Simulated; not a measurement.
# GeCl (quartet): PBE, r2SCAN, PBE0, B3LYP, wB97M-V, B2PLYP over vertical spin and charge gaps, cc-pVTZ

Aim: run GeCl (quartet) with these functionals over vertical spin and charge gaps, and hold them against the top wave-function level at the same points.

The runs use an electronic-structure code, Gaussian basis; cc-pVTZ, all electrons in the functionals, frozen cores in the correlation of double hybrids and RPA.

The runs, in order: PBE, r2SCAN, PBE0, B3LYP, wB97M-V, B2PLYP, at charge 0, quartet; charge 0, doublet; charge 0, sextet; charge 1, triplet; charge 1, quintet.

9 further runs of the same task are left out: 4 for a known fault of the program, 5 set aside as unsound or not needed.

## Step 1: The system

The geometry is a PBE0/def2-TZVP stationary point (not a proven minimum). No spin-orbit coupling is included. The filled d shell of Ge may be among the frozen orbitals whatever the setting's name suggests; the logs give the count.

2 atoms, charge 0, spin multiplicity 4.

Atoms are counted from 1 here; the program's logs count them from 0.

Bond lengths: Ge1–Cl2 2.179 Å.

No dispersion term is added; wB97M-V holds VV10 nonlocal correlation. B3LYP takes the VWN-RPA correlation.

The geometry shown and the zero of energy belong to the point charge 0, quartet. The yardstick, UCCSD(T), and other wave-function levels (R restricted, U unrestricted, valence and pair active spaces) come from earlier runs.

## Step 2: PBE, charge 0, quartet

Contents of in.yaml:

```yaml
crystal:
  periodic: [false, false, false]
  atoms:
    - {symbol: Ge, position_ang: [0.000000, 0.000000, 0.000000]}
    - {symbol: Cl, position_ang: [0.000000, 0.000000, 2.178600]}
basis:
  gaussian: {orbitals: cc-pVTZ}
magnetization: {spin_polarized: true, initial_magnetization: 3}
hamiltonian: {xc: {name: PBE}}
output: {orbitals: {seedname: orbitals}}
```

Launch:

```bash
> dft run in.yaml --threads 1 --pin off --events-out ev --progress --plain --max-ram 2560MiB --backend cpu
```

The log of the run, cut to the lines that bear on the results:

```text
Functional definition: PBE
  name "PBE"
  cite "Perdew, Burke & Ernzerhof, Phys. Rev. Lett. 77, 3865 (1996) doi:10.1103/PhysRevLett.77.3865"
  parent pbe
[...]
630 factors; their error is unknown
[...]
mean field -69025.30226484 eV, -2536.6330712026 hartree, gradient 2.2e-6 eV, S^2 3.752046; 4 other end points of the search recorded, 0 dependent functions left out
reference -69025.30229529 eV, -2536.6330723215 hartree; 26, 23 occupied and 51, 54 virtual orbitals, 630 factors
Total energy: -69025.30229529 eV, -2536.6330723215 hartree
```

Wall time 3 s (1 thread of AMD EPYC 7R13, shared host).

From the report: ⟨S²⟩ of the determinant 3.752 (pure quartet: 3.75).

## Step 3: PBE, charge 0, doublet

Edit in.yaml of step 2 so:

```diff
@@ -7,3 +7,3 @@
   gaussian: {orbitals: cc-pVTZ}
-magnetization: {spin_polarized: true, initial_magnetization: 3}
+magnetization: {spin_polarized: true, initial_magnetization: 1}
 hamiltonian: {xc: {name: PBE}}
```

Same command.

The log of the run, cut to the lines that bear on the results:

```text
Functional definition: PBE
  name "PBE"
  cite "Perdew, Burke & Ernzerhof, Phys. Rev. Lett. 77, 3865 (1996) doi:10.1103/PhysRevLett.77.3865"
  parent pbe
[...]
630 factors; their error is unknown
[...]
mean field -69028.85074174 eV, -2536.7634753235 hartree, gradient 1.8e-5 eV, S^2 0.752838; 1 other end points of the search recorded, 0 dependent functions left out
reference -69028.85077049 eV, -2536.7634763801 hartree; 25, 24 occupied and 52, 53 virtual orbitals, 630 factors
Total energy: -69028.85077049 eV, -2536.7634763801 hartree
```

Wall time 1.7 s (1 thread of AMD EPYC 7R13, shared host).

From the report: ⟨S²⟩ of the determinant 0.753 (pure doublet: 0.75).

From charge 0, quartet: -81.8 kcal/mol.

## Step 4: PBE, charge 0, sextet

Edit in.yaml of step 3 so:

```diff
@@ -7,3 +7,3 @@
   gaussian: {orbitals: cc-pVTZ}
-magnetization: {spin_polarized: true, initial_magnetization: 1}
+magnetization: {spin_polarized: true, initial_magnetization: 5}
 hamiltonian: {xc: {name: PBE}}
```

Same command.

The log of the run, cut to the lines that bear on the results:

```text
Functional definition: PBE
  name "PBE"
  cite "Perdew, Burke & Ernzerhof, Phys. Rev. Lett. 77, 3865 (1996) doi:10.1103/PhysRevLett.77.3865"
  parent pbe
[...]
630 factors; their error is unknown
[...]
mean field -69018.04057082 eV, -2536.3662088695 hartree, gradient 1.4e-5 eV, S^2 8.753583; 1 other end points of the search recorded, 0 dependent functions left out
reference -69018.04059824 eV, -2536.3662098770 hartree; 27, 22 occupied and 50, 55 virtual orbitals, 630 factors
Total energy: -69018.04059824 eV, -2536.3662098770 hartree
```

Wall time 1.8 s (1 thread of AMD EPYC 7R13, shared host).

From the report: ⟨S²⟩ of the determinant 8.754 (pure sextet: 8.75).

From charge 0, quartet: +167.5 kcal/mol.

## Step 5: PBE, charge 1, triplet

Edit in.yaml of step 4 so:

```diff
@@ -7,3 +7,4 @@
   gaussian: {orbitals: cc-pVTZ}
-magnetization: {spin_polarized: true, initial_magnetization: 5}
+total_charge: 1
+magnetization: {spin_polarized: true, initial_magnetization: 2}
 hamiltonian: {xc: {name: PBE}}
```

Launched as before.

The log of the run, cut to the lines that bear on the results:

```text
Functional definition: PBE
  name "PBE"
  cite "Perdew, Burke & Ernzerhof, Phys. Rev. Lett. 77, 3865 (1996) doi:10.1103/PhysRevLett.77.3865"
  parent pbe
[...]
630 factors; their error is unknown
[...]
mean field -69017.51887779 eV, -2536.3470370043 hartree, gradient 3.1e-6 eV, S^2 2.004001; 11 other end points of the search recorded, 0 dependent functions left out
reference -69017.51890990 eV, -2536.3470381841 hartree; 25, 23 occupied and 52, 54 virtual orbitals, 630 factors
Total energy: -69017.51890990 eV, -2536.3470381841 hartree
```

Run time: 7 s. Hardware: 1 thread of AMD EPYC 7R13, shared host.

From the report: ⟨S²⟩ of the determinant 2.004 (pure triplet: 2.00).

From charge 0, quartet: +179.5 kcal/mol.

## Step 6: PBE, charge 1, quintet

Edit in.yaml of step 5 so:

```diff
@@ -8,3 +8,3 @@
 total_charge: 1
-magnetization: {spin_polarized: true, initial_magnetization: 2}
+magnetization: {spin_polarized: true, initial_magnetization: 4}
 hamiltonian: {xc: {name: PBE}}
```

Same command.

The log of the run, cut to the lines that bear on the results:

```text
Functional definition: PBE
  name "PBE"
  cite "Perdew, Burke & Ernzerhof, Phys. Rev. Lett. 77, 3865 (1996) doi:10.1103/PhysRevLett.77.3865"
  parent pbe
[...]
630 factors; their error is unknown
[...]
mean field -69012.80646371 eV, -2536.1738589809 hartree, gradient 1.6e-5 eV, S^2 6.003696; 1 other end points of the search recorded, 0 dependent functions left out
reference -69012.80649585 eV, -2536.1738601622 hartree; 26, 22 occupied and 51, 55 virtual orbitals, 630 factors
Total energy: -69012.80649585 eV, -2536.1738601622 hartree
```

Wall time 1.7 s (1 thread of AMD EPYC 7R13, shared host).

From the report: ⟨S²⟩ of the determinant 6.004 (pure quintet: 6.00).

From charge 0, quartet: +288.2 kcal/mol.

## Step 7: r2SCAN, charge 0, quartet

Contents of in.yaml:

```yaml
crystal:
  periodic: [false, false, false]
  atoms:
    - {symbol: Ge, position_ang: [0.000000, 0.000000, 0.000000]}
    - {symbol: Cl, position_ang: [0.000000, 0.000000, 2.178600]}
basis:
  gaussian: {orbitals: cc-pVTZ}
magnetization: {spin_polarized: true, initial_magnetization: 3}
hamiltonian: {xc: {name: r2SCAN}}
output: {forces: true}
```

Same command.

The log of the run, cut to the lines that bear on the results:

```text
Functional definition: r2SCAN
  name "r2SCAN"
  cite "Furness, Kaplan, Ning, Perdew & Sun, J. Phys. Chem. Lett. 11, 8208 (2020) doi:10.1021/acs.jpclett.0c02405"
  cite "Furness, Kaplan, Ning, Perdew & Sun, J. Phys. Chem. Lett. 11, 9248 (2020) doi:10.1021/acs.jpclett.0c03077"
  parent r2scan
[...]
630 factors; their error is unknown
[...]
mean field -69037.97183060 eV, -2537.0986691566 hartree, gradient 8.8e-5 eV, S^2 3.754326; 3 other end points of the search recorded, 0 dependent functions left out
[...]
reference -69037.97184136 eV, -2537.0986695520 hartree; 26, 23 occupied and 51, 54 virtual orbitals, 630 factors
Total energy: -69037.97184136 eV, -2537.0986695520 hartree
Atom 0 at     0.000000     0.000000     0.000000 Å, force     0.000000     0.000000     0.067768 eV/Å
Atom 1 at     0.000000     0.000000     2.178600 Å, force     0.000000    -0.000000    -0.067768 eV/Å
Dipole moment:     0.000000    -0.000000    -0.177813 e Å
```

Wall time 7 s (1 thread of AMD EPYC 7R13, shared host).

From the report: ⟨S²⟩ of the determinant 3.754 (pure quartet: 3.75).

## Step 8: r2SCAN, charge 0, doublet

Edit in.yaml of step 7 so:

```diff
@@ -7,4 +7,3 @@
   gaussian: {orbitals: cc-pVTZ}
-magnetization: {spin_polarized: true, initial_magnetization: 3}
+magnetization: {spin_polarized: true, initial_magnetization: 1}
 hamiltonian: {xc: {name: r2SCAN}}
-output: {forces: true}
```

Launched as before.

The log of the run, cut to the lines that bear on the results:

```text
Functional definition: r2SCAN
  name "r2SCAN"
  cite "Furness, Kaplan, Ning, Perdew & Sun, J. Phys. Chem. Lett. 11, 8208 (2020) doi:10.1021/acs.jpclett.0c02405"
  cite "Furness, Kaplan, Ning, Perdew & Sun, J. Phys. Chem. Lett. 11, 9248 (2020) doi:10.1021/acs.jpclett.0c03077"
  parent r2scan
[...]
630 factors; their error is unknown
[...]
mean field -69041.28849115 eV, -2537.2205541836 hartree, gradient 4.7e-5 eV, S^2 0.756290; 1 other end points of the search recorded, 0 dependent functions left out
reference -69041.28850156 eV, -2537.2205545662 hartree; 25, 24 occupied and 52, 53 virtual orbitals, 630 factors
Total energy: -69041.28850156 eV, -2537.2205545662 hartree
```

Run time: 4.2 s. Hardware: 1 thread of AMD EPYC 7R13, shared host.

From the report: ⟨S²⟩ of the determinant 0.756 (pure doublet: 0.75).

From charge 0, quartet: -76.5 kcal/mol.

## Step 9: r2SCAN, charge 0, sextet

Edit in.yaml of step 8 so:

```diff
@@ -7,3 +7,3 @@
   gaussian: {orbitals: cc-pVTZ}
-magnetization: {spin_polarized: true, initial_magnetization: 1}
+magnetization: {spin_polarized: true, initial_magnetization: 5}
 hamiltonian: {xc: {name: r2SCAN}}
```

The command is unchanged.

The log of the run, cut to the lines that bear on the results:

```text
Functional definition: r2SCAN
  name "r2SCAN"
  cite "Furness, Kaplan, Ning, Perdew & Sun, J. Phys. Chem. Lett. 11, 8208 (2020) doi:10.1021/acs.jpclett.0c02405"
  cite "Furness, Kaplan, Ning, Perdew & Sun, J. Phys. Chem. Lett. 11, 9248 (2020) doi:10.1021/acs.jpclett.0c03077"
  parent r2scan
[...]
630 factors; their error is unknown
[...]
mean field -69030.89790170 eV, -2536.8387070643 hartree, gradient 3.6e-5 eV, S^2 8.757797; 1 other end points of the search recorded, 0 dependent functions left out
reference -69030.89791206 eV, -2536.8387074451 hartree; 27, 22 occupied and 50, 55 virtual orbitals, 630 factors
Total energy: -69030.89791206 eV, -2536.8387074451 hartree
```

Wall time 4.7 s (1 thread of AMD EPYC 7R13, shared host).

From the report: ⟨S²⟩ of the determinant 8.758 (pure sextet: 8.75).

From charge 0, quartet: +163.1 kcal/mol.

## Step 10: r2SCAN, charge 1, triplet

Edit in.yaml of step 9 so:

```diff
@@ -7,3 +7,4 @@
   gaussian: {orbitals: cc-pVTZ}
-magnetization: {spin_polarized: true, initial_magnetization: 5}
+total_charge: 1
+magnetization: {spin_polarized: true, initial_magnetization: 2}
 hamiltonian: {xc: {name: r2SCAN}}
```

Launched as before.

The log of the run, cut to the lines that bear on the results:

```text
Functional definition: r2SCAN
  name "r2SCAN"
  cite "Furness, Kaplan, Ning, Perdew & Sun, J. Phys. Chem. Lett. 11, 8208 (2020) doi:10.1021/acs.jpclett.0c02405"
  cite "Furness, Kaplan, Ning, Perdew & Sun, J. Phys. Chem. Lett. 11, 9248 (2020) doi:10.1021/acs.jpclett.0c03077"
  parent r2scan
[...]
630 factors; their error is unknown
[...]
mean field -69029.89454821 eV, -2536.8018345037 hartree, gradient 1.3e-5 eV, S^2 2.008588; 11 other end points of the search recorded, 0 dependent functions left out
reference -69029.89455996 eV, -2536.8018349356 hartree; 25, 23 occupied and 52, 54 virtual orbitals, 630 factors
Total energy: -69029.89455996 eV, -2536.8018349356 hartree
```

It took 16 s on 1 thread of AMD EPYC 7R13, shared host.

From the report: ⟨S²⟩ of the determinant 2.009 (pure triplet: 2.00).

From charge 0, quartet: +186.3 kcal/mol.

## Step 11: r2SCAN, charge 1, quintet

Edit in.yaml of step 10 so:

```diff
@@ -8,3 +8,4 @@
 total_charge: 1
-magnetization: {spin_polarized: true, initial_magnetization: 2}
+magnetization: {spin_polarized: true, initial_magnetization: 4}
 hamiltonian: {xc: {name: r2SCAN}}
+output: {forces: true}
```

The command is unchanged.

The log of the run, cut to the lines that bear on the results:

```text
Functional definition: r2SCAN
  name "r2SCAN"
  cite "Furness, Kaplan, Ning, Perdew & Sun, J. Phys. Chem. Lett. 11, 8208 (2020) doi:10.1021/acs.jpclett.0c02405"
  cite "Furness, Kaplan, Ning, Perdew & Sun, J. Phys. Chem. Lett. 11, 9248 (2020) doi:10.1021/acs.jpclett.0c03077"
  parent r2scan
[...]
630 factors; their error is unknown
[...]
mean field -69025.59855040 eV, -2536.6439594961 hartree, gradient 6.3e-5 eV, S^2 6.007887; 1 other end points of the search recorded, 0 dependent functions left out
[...]
reference -69025.59856179 eV, -2536.6439599145 hartree; 26, 22 occupied and 51, 55 virtual orbitals, 630 factors
Total energy: -69025.59856179 eV, -2536.6439599145 hartree
Atom 0 at     0.000000     0.000000     0.000000 Å, force     0.000000    -0.000000    -2.004402 eV/Å
Atom 1 at     0.000000     0.000000     2.178600 Å, force    -0.000000    -0.000000     2.004402 eV/Å
Dipole moment:    -0.000000    -0.000000     0.353421 e Å
```

Run time: 4.8 s. Hardware: 1 thread of AMD EPYC 7R13, shared host.

From the report: ⟨S²⟩ of the determinant 6.008 (pure quintet: 6.00).

From charge 0, quartet: +285.3 kcal/mol.

## Step 12: PBE0, charge 0, quartet

Contents of in.yaml:

```yaml
crystal:
  periodic: [false, false, false]
  atoms:
    - {symbol: Ge, position_ang: [0.000000, 0.000000, 0.000000]}
    - {symbol: Cl, position_ang: [0.000000, 0.000000, 2.178600]}
basis:
  gaussian: {orbitals: cc-pVTZ}
magnetization: {spin_polarized: true, initial_magnetization: 3}
hamiltonian: {xc: {name: PBE0}}
output: {forces: true, orbitals: {seedname: orbitals}}
```

Same command.

The log of the run, cut to the lines that bear on the results:

```text
Functional definition: PBE0
  name "PBE0"
  cite "Adamo & Barone, J. Chem. Phys. 110, 6158 (1999) doi:10.1063/1.478522"
  cite "Perdew, Burke & Ernzerhof, Phys. Rev. Lett. 77, 3865 (1996) doi:10.1103/PhysRevLett.77.3865"
  parent pbe
[...]
488 factors; integrals over basis functions are off by at most 7.9e-4 eV
[...]
mean field -69027.81530005 eV, -2536.7254235430 hartree, gradient 3.3e-5 eV, S^2 3.753994; 1 other end points of the search recorded, 0 dependent functions left out
[...]
reference -69027.81532346 eV, -2536.7254244035 hartree; 26, 23 occupied and 51, 54 virtual orbitals, 488 factors
Total energy: -69027.81532346 eV, -2536.7254244035 hartree
Atom 0 at     0.000000     0.000000     0.000000 Å, force    -0.000000    -0.000000    -0.082764 eV/Å
Atom 1 at     0.000000     0.000000     2.178600 Å, force    -0.000000    -0.000000     0.082764 eV/Å
Dipole moment:     0.000000    -0.000000    -0.156072 e Å
```

Wall time 2.4 s (1 thread of AMD EPYC 7R13, shared host).

From the report: ⟨S²⟩ of the determinant 3.754 (pure quartet: 3.75).

## Step 13: PBE0, charge 0, doublet

Contents of in.yaml:

```yaml
crystal:
  periodic: [false, false, false]
  atoms:
    - {symbol: Ge, position_ang: [0.000000, 0.000000, 0.000000]}
    - {symbol: Cl, position_ang: [0.000000, 0.000000, 2.178600]}
basis:
  gaussian: {orbitals: cc-pVTZ}
magnetization: {spin_polarized: true, initial_magnetization: 1}
hamiltonian: {xc: {name: PBE0}}
output: {orbitals: {seedname: orbitals}}
```

Launched as before.

The log of the run, cut to the lines that bear on the results:

```text
Functional definition: PBE0
  name "PBE0"
  cite "Adamo & Barone, J. Chem. Phys. 110, 6158 (1999) doi:10.1063/1.478522"
  cite "Perdew, Burke & Ernzerhof, Phys. Rev. Lett. 77, 3865 (1996) doi:10.1103/PhysRevLett.77.3865"
  parent pbe
[...]
488 factors; integrals over basis functions are off by at most 7.9e-4 eV
[...]
mean field -69031.22633698 eV, -2536.8507768382 hartree, gradient 5.7e-5 eV, S^2 0.754353; 0 other end points of the search recorded, 0 dependent functions left out
reference -69031.22635885 eV, -2536.8507776421 hartree; 25, 24 occupied and 52, 53 virtual orbitals, 488 factors
Total energy: -69031.22635885 eV, -2536.8507776421 hartree
```

It took 2 s on 1 thread of AMD EPYC 7R13, shared host.

From the report: ⟨S²⟩ of the determinant 0.754 (pure doublet: 0.75).

From charge 0, quartet: -78.7 kcal/mol.

## Step 14: PBE0, charge 0, sextet

Edit in.yaml of step 13 so:

```diff
@@ -7,3 +7,3 @@
   gaussian: {orbitals: cc-pVTZ}
-magnetization: {spin_polarized: true, initial_magnetization: 1}
+magnetization: {spin_polarized: true, initial_magnetization: 5}
 hamiltonian: {xc: {name: PBE0}}
```

Launched as before.

The log of the run, cut to the lines that bear on the results:

```text
Functional definition: PBE0
  name "PBE0"
  cite "Adamo & Barone, J. Chem. Phys. 110, 6158 (1999) doi:10.1063/1.478522"
  cite "Perdew, Burke & Ernzerhof, Phys. Rev. Lett. 77, 3865 (1996) doi:10.1103/PhysRevLett.77.3865"
  parent pbe
[...]
488 factors; integrals over basis functions are off by at most 7.9e-4 eV
[...]
mean field -69020.69259130 eV, -2536.4636688244 hartree, gradient 3.3e-5 eV, S^2 8.755062; 0 other end points of the search recorded, 0 dependent functions left out
reference -69020.69261208 eV, -2536.4636695880 hartree; 27, 22 occupied and 50, 55 virtual orbitals, 488 factors
Total energy: -69020.69261208 eV, -2536.4636695880 hartree
```

Run time: 1.9 s. Hardware: 1 thread of AMD EPYC 7R13, shared host.

From the report: ⟨S²⟩ of the determinant 8.755 (pure sextet: 8.75).

From charge 0, quartet: +164.3 kcal/mol.

## Step 15: PBE0, charge 1, triplet

Edit in.yaml of step 14 so:

```diff
@@ -7,3 +7,4 @@
   gaussian: {orbitals: cc-pVTZ}
-magnetization: {spin_polarized: true, initial_magnetization: 5}
+total_charge: 1
+magnetization: {spin_polarized: true, initial_magnetization: 2}
 hamiltonian: {xc: {name: PBE0}}
```

Same command.

The log of the run, cut to the lines that bear on the results:

```text
Functional definition: PBE0
  name "PBE0"
  cite "Adamo & Barone, J. Chem. Phys. 110, 6158 (1999) doi:10.1063/1.478522"
  cite "Perdew, Burke & Ernzerhof, Phys. Rev. Lett. 77, 3865 (1996) doi:10.1103/PhysRevLett.77.3865"
  parent pbe
[...]
488 factors; integrals over basis functions are off by at most 7.9e-4 eV
[...]
mean field -69019.87799776 eV, -2536.4337330640 hartree, gradient 1.2e-5 eV, S^2 2.008382; 2 other end points of the search recorded, 0 dependent functions left out
reference -69019.87802207 eV, -2536.4337339573 hartree; 25, 23 occupied and 52, 54 virtual orbitals, 488 factors
Total energy: -69019.87802207 eV, -2536.4337339573 hartree
```

Wall time 3.2 s (1 thread of AMD EPYC 7R13, shared host).

From the report: ⟨S²⟩ of the determinant 2.008 (pure triplet: 2.00).

From charge 0, quartet: +183.0 kcal/mol.

## Step 16: PBE0, charge 1, quintet

Edit in.yaml of step 15 so:

```diff
@@ -8,4 +8,4 @@
 total_charge: 1
-magnetization: {spin_polarized: true, initial_magnetization: 2}
+magnetization: {spin_polarized: true, initial_magnetization: 4}
 hamiltonian: {xc: {name: PBE0}}
-output: {orbitals: {seedname: orbitals}}
+output: {forces: true, orbitals: {seedname: orbitals}}
```

Same command.

The log of the run, cut to the lines that bear on the results:

```text
Functional definition: PBE0
  name "PBE0"
  cite "Adamo & Barone, J. Chem. Phys. 110, 6158 (1999) doi:10.1063/1.478522"
  cite "Perdew, Burke & Ernzerhof, Phys. Rev. Lett. 77, 3865 (1996) doi:10.1103/PhysRevLett.77.3865"
  parent pbe
[...]
488 factors; integrals over basis functions are off by at most 7.9e-4 eV
[...]
mean field -69015.43806420 eV, -2536.2705685151 hartree, gradient 3.5e-5 eV, S^2 6.005303; 0 other end points of the search recorded, 0 dependent functions left out
[...]
reference -69015.43808812 eV, -2536.2705693945 hartree; 26, 22 occupied and 51, 55 virtual orbitals, 488 factors
Total energy: -69015.43808812 eV, -2536.2705693945 hartree
Atom 0 at     0.000000     0.000000     0.000000 Å, force     0.000000     0.000000    -2.021522 eV/Å
Atom 1 at     0.000000     0.000000     2.178600 Å, force    -0.000000     0.000000     2.021522 eV/Å
Dipole moment:    -0.000000    -0.000000     0.356870 e Å
```

Wall time 2.3 s (1 thread of AMD EPYC 7R13, shared host).

From the report: ⟨S²⟩ of the determinant 6.005 (pure quintet: 6.00).

From charge 0, quartet: +285.4 kcal/mol.

## Step 17: B3LYP, charge 0, quartet

Contents of in.yaml:

```yaml
crystal:
  periodic: [false, false, false]
  atoms:
    - {symbol: Ge, position_ang: [0.000000, 0.000000, 0.000000]}
    - {symbol: Cl, position_ang: [0.000000, 0.000000, 2.178600]}
basis:
  gaussian: {orbitals: cc-pVTZ}
magnetization: {spin_polarized: true, initial_magnetization: 3}
hamiltonian: {xc: {name: B3LYP}}
```

Same command.

The log of the run, cut to the lines that bear on the results:

```text
Functional definition: B3LYP
  name "B3LYP"
  cite "Stephens, Devlin, Chabalowski & Frisch, J. Phys. Chem. 98, 11623 (1994) doi:10.1021/j100096a001"
  cite "Becke, Phys. Rev. A 38, 3098 (1988) doi:10.1103/PhysRevA.38.3098"
  cite "Lee, Yang & Parr, Phys. Rev. B 37, 785 (1988) doi:10.1103/PhysRevB.37.785"
  cite "Vosko, Wilk & Nusair, Can. J. Phys. 58, 1200 (1980) doi:10.1139/p80-159"
[...]
488 factors; integrals over basis functions are off by at most 7.9e-4 eV
[...]
mean field -69040.50429893 eV, -2537.1917356512 hartree, gradient 4.3e-5 eV, S^2 3.753495; 1 other end points of the search recorded, 0 dependent functions left out
reference -69040.50447949 eV, -2537.1917422866 hartree; 26, 23 occupied and 51, 54 virtual orbitals, 488 factors
Total energy: -69040.50447949 eV, -2537.1917422866 hartree
```

Run time: 2.1 s. Hardware: 1 thread of AMD EPYC 7R13, shared host.

From the report: ⟨S²⟩ of the determinant 3.753 (pure quartet: 3.75).

(Part 1 of 3 ends here.)
